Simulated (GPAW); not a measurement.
# NaCoO3 (P1) in GPAW: single point with PBE

Aim: the single point of NaCoO3 with PBE.

Everything below comes from runs of GPAW 26.7.0. Logs are shortened: lines on timing, memory, paths and dates and some standing lists are left out, and cuts for length are marked. The log counts tension as positive stress, the text compression.

## Step 1: The cell of the first run

The typed cell holds 5 atoms: a = 3.763 Å, b = 3.763 Å, c = 3.763 Å, α = 90.00°, β = 90.00°, γ = 90.00°.

The cell comes from a database or a generator and needn't be the stable form of this composition.

## Step 2: Single point, PBE, collinear spin, ferromagnetic start (atoms moved at random, drawn with an rms of 0.05 Å)

run.py reads:

```python
from ase import Atoms
from ase.dft.bandgap import bandgap
from ase.io import write
from ase.units import GPa
from gpaw import GPAW, PW

atoms = Atoms(['Co', 'Na', 'O', 'O', 'O'],
              cell=[[3.763369, 0.0, 0.0],
                    [0.0, 3.763369, 0.0],
                    [0.0, 0.0, 3.763369]],
              scaled_positions=[[0.48502, 0.494244, 0.496744],
                                [-0.00176, -0.006754, -0.003908],
                                [-0.003595, 0.497615, 0.492668],
                                [0.500834, 0.009179, 0.495586],
                                [0.506281, 0.504031, -0.012239]],
              pbc=True)
atoms.set_initial_magnetic_moments([2.0, 0.0, 0.0, 0.0, 0.0])

calc = GPAW(mode=PW(800),
            xc='PBE',
            kpts={'size': (7, 7, 7), 'gamma': True},
            occupations={'name': 'fermi-dirac', 'width': 0.05},
            nbands=32,
            convergence={'density': 1e-05, 'energy': 1e-05},
            maxiter=150,
            txt='gpaw.txt')
atoms.calc = calc
energy = atoms.get_potential_energy()
forces = atoms.get_forces()
stress = atoms.get_stress()
calc.write('gs.gpw')
write('result.traj', atoms)
print(f'Energy: {energy:.6f} eV')
print('Forces (eV/A):')
print(forces.round(4))
print('Stress (GPa):', (stress / GPa).round(3))
print('Moments:', calc.get_magnetic_moments().round(3))
print('Fermi level:', round(calc.get_fermi_level(), 4), 'eV')
print(f'Gap: {bandgap(calc)[0]:.4f} eV, direct: {bandgap(calc, direct=True)[0]:.4f} eV')
```

Potentials or basis: GPAW PAW data sets (gpaw-data 1.2.1), pw.

Command:

```sh
$ OMP_NUM_THREADS=1 python run.py
```

gpaw.txt:

```text
__  _  _
 | _ |_)|_||  |
 |__||  | ||/\| - 26.7.0

Input parameters:
  mode=PW(ecut=800.0),
  convergence={'density': 1e-05, 'energy': 1e-05},
  kpts=MonkhorstPack(size=(7, 7, 7), gamma=True),
  maxiter=150,
  nbands=32,
  occupations=Occupations(name='fermi-dirac', width=0.05),
  xc=XC(name='PBE')

Diagonalizing LCAO Hamiltonian
Converting LCAO to pw mode
   .--------Na
  /|   O    |
 * |        |
 | |        |
 | |  Co   O|
 | .--O-----.
 |/        /
 *--------*

Atoms  # Å, Bohr magnetons
|   | symbol |         x |         y |         z |    initial magnetic moments |
|---|--------|-----------|-----------|-----------|-----------------------------|
| 0 |     Co |  1.825309 |  1.860023 |  1.869431 | ( 0.0000,  0.0000,  2.0000) |
| 1 |     Na | -0.006624 | -0.025418 | -0.014707 | ( 0.0000,  0.0000,  0.0000) |
| 2 |      O | -0.013529 |  1.872709 |  1.854091 | ( 0.0000,  0.0000,  0.0000) |
| 3 |      O |  1.884823 |  0.034544 |  1.865073 | ( 0.0000,  0.0000,  0.0000) |
| 4 |      O |  1.905322 |  1.896855 | -0.046060 | ( 0.0000,  0.0000,  0.0000) |

Unit cell  # Å
| periodic |        x |        y |        z |  lengths |    angles |
|----------|----------|----------|----------|----------|-----------|
|      yes | 3.763369 | 0.000000 | 0.000000 | 3.763369 | 90.000000 |
|      yes | 0.000000 | 3.763369 | 0.000000 | 3.763369 | 90.000000 |
|      yes | 0.000000 | 0.000000 | 3.763369 | 3.763369 | 90.000000 |

Number of symmetries: 1
Symmetry operations  # r_c * U_cc + t_c -> r_c
|   | kind |            matrix            |
|---|------|------------------------------|
| 0 |  E   |  1, 0, 0,  0, 1, 0,  0, 0, 1 |

BZ-sampling:
  Number of BZ points: 343
  Number of IBZ points: 172

  Monkhorst-Pack size: [7, 7, 7]
  Monkhorst-Pack shift: [0, 0, 0]

K-points  # in reciprocal-cell coordinates
|     |                                coordinates |     weight |
|-----|--------------------------------------------|------------|
|   0 | (  0.00000000,   0.00000000,   0.00000000) | 0.00291545 |
|   1 | (  0.00000000,   0.00000000,   0.14285714) | 0.00583090 |
|   2 | (  0.00000000,   0.00000000,   0.28571429) | 0.00583090 |
|   3 | (  0.00000000,   0.00000000,   0.42857143) | 0.00583090 |
|   4 | (  0.00000000,   0.14285714,  -0.42857143) | 0.00583090 |
|   5 | (  0.00000000,   0.14285714,  -0.28571429) | 0.00583090 |
|   6 | (  0.00000000,   0.14285714,  -0.14285714) | 0.00583090 |
|   7 | (  0.00000000,   0.14285714,   0.00000000) | 0.00583090 |
|   8 | (  0.00000000,   0.14285714,   0.14285714) | 0.00583090 |
|   9 | (  0.00000000,   0.14285714,   0.28571429) | 0.00583090 |
| ... |                                            |            |
| 171 | (  0.42857143,   0.42857143,   0.42857143) | 0.00583090 |

Plane wave coefficients: 2777
Cutoff: 800.0 eV

Spin-components: 2 (collinear spins)
Bands:           32
Projectors:      26
Spin-degeneracy: 1
Datatype:        complex128

Parallelization:
  kpt:    1
  domain: 1
  band:   1

Density:
  Valence electrons: 34.0
  Components: 2
  Grid points: [25 25 25]
  Charge: 0.0  # |e|

Potential:
  Grid points: [25 25 25]

species:
  Co:
    name:    Cobalt
    Z:       27.0
    valence: 9
    core:    18
    charge:  0.0  # [|e|]
    compensation charges:
      type: gauss
      rc: 0.32  # [Å]
      lmax: 2
    cutoffs:
      filter: 1.87  # [Å]
      core: 2.55  # [Å]
    projectors
    | kind |    occ | energy [eV] | rcut [Å] |
    |------|--------|-------------|----------|
    |   4s |  2.000 |      -5.469 |    1.005 |
    |   4p |  0.000 |      -1.277 |    1.058 |
    |   3d |  7.000 |      -8.205 |    1.005 |
    |    s |        |      21.742 |    1.005 |
    |    p |        |      25.934 |    1.058 |
    |    d |        |      19.007 |    1.005 |

    Using partial waves for Co as LCAO basis

  Na:
    name:    Sodium
    Z:       11.0
    valence: 7
    core:    4
    charge:  0.0  # [|e|]
    compensation charges:
      type: gauss
      rc: 0.37  # [Å]
      lmax: 2
    cutoffs:
      filter: 2.17  # [Å]
      core: 2.59  # [Å]
    projectors
    | kind |    occ | energy [eV] | rcut [Å] |
    |------|--------|-------------|----------|
    |   3s |  1.000 |      -2.744 |    1.201 |
    |   2p |  6.000 |     -28.672 |    1.217 |
    |   3p |  0.000 |      -0.743 |    1.217 |
    |    s |        |      24.468 |    1.201 |
    |    d |        |       0.000 |    1.238 |

    Using partial waves for Na as LCAO basis

  O:
    name:    Oxygen
    Z:       8.0
    valence: 6
    core:    2
    charge:  0.0  # [|e|]
    compensation charges:
      type: gauss
      rc: 0.21  # [Å]
      lmax: 2
    cutoffs:
      filter: 1.17  # [Å]
      core: 0.83  # [Å]
    projectors
    | kind |    occ | energy [eV] | rcut [Å] |
    |------|--------|-------------|----------|
    |   2s |  2.000 |     -23.961 |    0.688 |
    |   2p |  4.000 |      -9.029 |    0.598 |
    |    s |        |       3.251 |    0.688 |
    |    p |        |      18.182 |    0.598 |
    |    d |        |       0.000 |    0.619 |

    Using partial waves for O as LCAO basis

Reference energy: -48443.877307  # eV

eigensolver:
  PPCG
  Converge bands: occupied
  niter=2

density mixing:
  MSR1-Mixer
  Pratt-step length: 0.05
  Maximum mixing coefficient: 0.75
  Old densities: 10
  SVD Regularization: 0.005
  Good broyden scale: 1.0
  Trust region scale: 1.0
  Backstep threshold: 4.0
  History deletion threshold: 6.0
  Fourier metric: weight=20.0, sigma=0.015

occupation numbers:
  Fermi-Dirac:
    width: 0.0500  # eV

poisson solver:
  ecut: 6400.0  # eV

xc functional:
  name: PBE with 2 nearest neighbor stencil

convergence criteria:
- Maximum integral of absolute [dens]ity change: 1e-05 electrons / valence electron
- Maximum [total energy] change in last 3 cyles: 1e-05 eV / valence electron
- Maximum integral of absolute [eigenst]ate change: 4e-08 eV^2 / valence electron
maximum number of iterations: 150

SCF iterations
|iter     | |      energy | eigst |  dens |  magmom |
|---------|-|-------------|-------|-------|---------|
|iter:   1| |  -34.296810 | -0.09 |       |  +2.0034|
|iter:   2| |  -30.931086 | -1.71 | -0.70 |  +2.0618|
|iter:   3| |  -30.691173 | -1.23 | -0.82 |  +2.2599|
|iter:   4| |  -29.286907 | -1.88 | -0.82 |  +2.1886|
|iter:   5| |  -29.326849 | -2.41 | -1.12 |  +2.4069|
|iter:   6| |  -29.486854 | -2.34 | -1.23 |  +2.7462|
|iter:   7| |  -29.400828 | -3.32 | -1.38 |  +2.8076|
|iter:   8| |  -29.396272 | -3.74 | -1.59 |  +2.9456|
|iter:   9| |  -29.403785 | -3.68 | -1.85 |  +3.1711|
|iter:  10| |  -29.403776 | -4.41 | -2.11 |  +3.1919|
|iter:  11| |  -29.405064 | -4.45 | -2.28 |  +3.3019|
|iter:  12| |  -29.404689 | -4.96 | -2.65 |  +3.3579|
|iter:  13| |  -29.405037 | -5.93 | -2.93 |  +3.3457|
|iter:  14| |  -29.405052 | -6.00 | -3.05 |  +3.3364|
|iter:  15| |  -29.404971c| -6.85 | -3.69 |  +3.3415|
|iter:  16| |  -29.404956c| -7.74c| -4.03 |  +3.3447|
|iter:  17| |  -29.404947c| -7.79c| -4.30 |  +3.3454|
|iter:  18| |  -29.404950c| -7.80c| -4.74 |  +3.3454|
|iter:  19| |  -29.404950c| -8.68c| -5.51c|  +3.3454|

Converged in 19 steps
Energy contributions relative to reference atoms: (reference = -48443.877307)

Energy contributions:
  Kinetic:          20.547368
  Coulomb:         -22.017677
  Zero:              0.675663
  External:          0.000000
  Xc:              -28.599144
  Entropy:          -0.022320
  Spinorbit:         0.000000
  ----------------------------
  Free energy:     -29.416111
  Extrapolated:    -29.404950

dipole moment: (13.708958, -6.451381, 13.049637)  # |e|*Ang

Total magnetic moment: (0.000000, 0.000000, 3.345376)

Local magnetic moments
|        x |        y |        z |
|----------|----------|----------|
| 0.000000 | 0.000000 | 1.854552 |  # Co   0
| 0.000000 | 0.000000 | 0.002804 |  # Na   1
| 0.000000 | 0.000000 | 0.307717 |  # O    2
| 0.000000 | 0.000000 | 0.304125 |  # O    3
| 0.000000 | 0.000000 | 0.300621 |  # O    4

Fermi level: 3.420
Eigenvalues  # (at kpt = [0.000, 0.000, 0.000])
| band index |      eig [eV] | occ [0-1] |      eig [eV] | occ [0-1] |
|------------|---------------|-----------|---------------|-----------|
|          0 |       -18.129 |     1.000 |       -18.127 |     1.000 |
|        ... |               |           |               |           |
|         12 |         1.027 |     1.000 |         2.495 |     1.000 |
|         13 |         1.061 |     1.000 |         2.573 |     1.000 |
|         14 |         1.732 |     1.000 |         2.701 |     1.000 |
|         15 |         1.760 |     1.000 |         2.798 |     1.000 |
|         16 |         1.840 |     1.000 |         2.931 |     1.000 |
|         17 |         2.239 |     1.000 |         3.053 |     0.999 |
|         18 |         2.279 |     1.000 |         3.347 |     0.814 |
|         19 |         2.285 |     1.000 |         3.357 |     0.781 |
|         20 |         9.340 |     0.000 |         9.570 |     0.000 |
|         21 |        14.387 |     0.000 |        15.007 |     0.000 |
|         22 |        15.520 |     0.000 |        15.731 |     0.000 |
|         23 |        15.527 |     0.000 |        15.741 |     0.000 |
|         24 |        19.110 |     0.000 |        19.440 |     0.000 |
|         25 |        19.127 |     0.000 |        19.458 |     0.000 |
|         26 |        19.206 |     0.000 |        19.554 |     0.000 |
|         27 |        19.534 |     0.000 |        19.801 |     0.000 |
|        ... |               |           |               |           |
|         31 |        26.470 |     0.000 |        26.817 |     0.000 |

No gap
No difference between direct/indirect transitions

Forces  # eV/Ang
|        x |        y |        z |
|----------|----------|----------|
| -0.04264 |  0.09980 | -0.05511 |  # Co   0
| -0.05474 |  0.01763 | -0.00288 |  # Na   1
|  0.08221 |  0.20222 | -0.12029 |  # O    2
|  0.02606 | -0.48317 | -0.13574 |  # O    3
| -0.01061 |  0.16405 |  0.31246 |  # O    4

Stress tensor  # eV/Ang^3
|         x |         y |         z |
|-----------|-----------|-----------|
|  0.012192 | -0.000547 |  0.000510 |
| -0.000547 |  0.010591 | -0.000071 |
|  0.000510 | -0.000071 |  0.014790 |

# Writing to gs.gpw (mode='')
```

Run time: 14 min. Hardware: 1 thread of Arm Neoverse V1, shared host; peak memory 0.81 GiB.

What came out:

- Free energy: -29.4161 eV
- Pressure: -2.0 GPa
- Largest force: 0.503 eV/Å
- Band gap on the k mesh: none (metal or under the smearing width)
- Net moment: 3.35 μB per cell
- Site moments: Co +1.85; Na +0.00; O +0.31, +0.30 μB

Forces on the atoms (eV/Å):
```
Co  -0.043  0.100 -0.055
Na  -0.055  0.018 -0.003
O    0.082  0.202 -0.120
O    0.026 -0.483 -0.136
O   -0.011  0.164  0.312
```

Caveat: a cell with one magnetic atom can't hold antiferromagnetic order, which such compounds often take; semilocal functionals often make such compounds metallic where correlation or magnetic order opens a gap, which also shifts bond lengths.
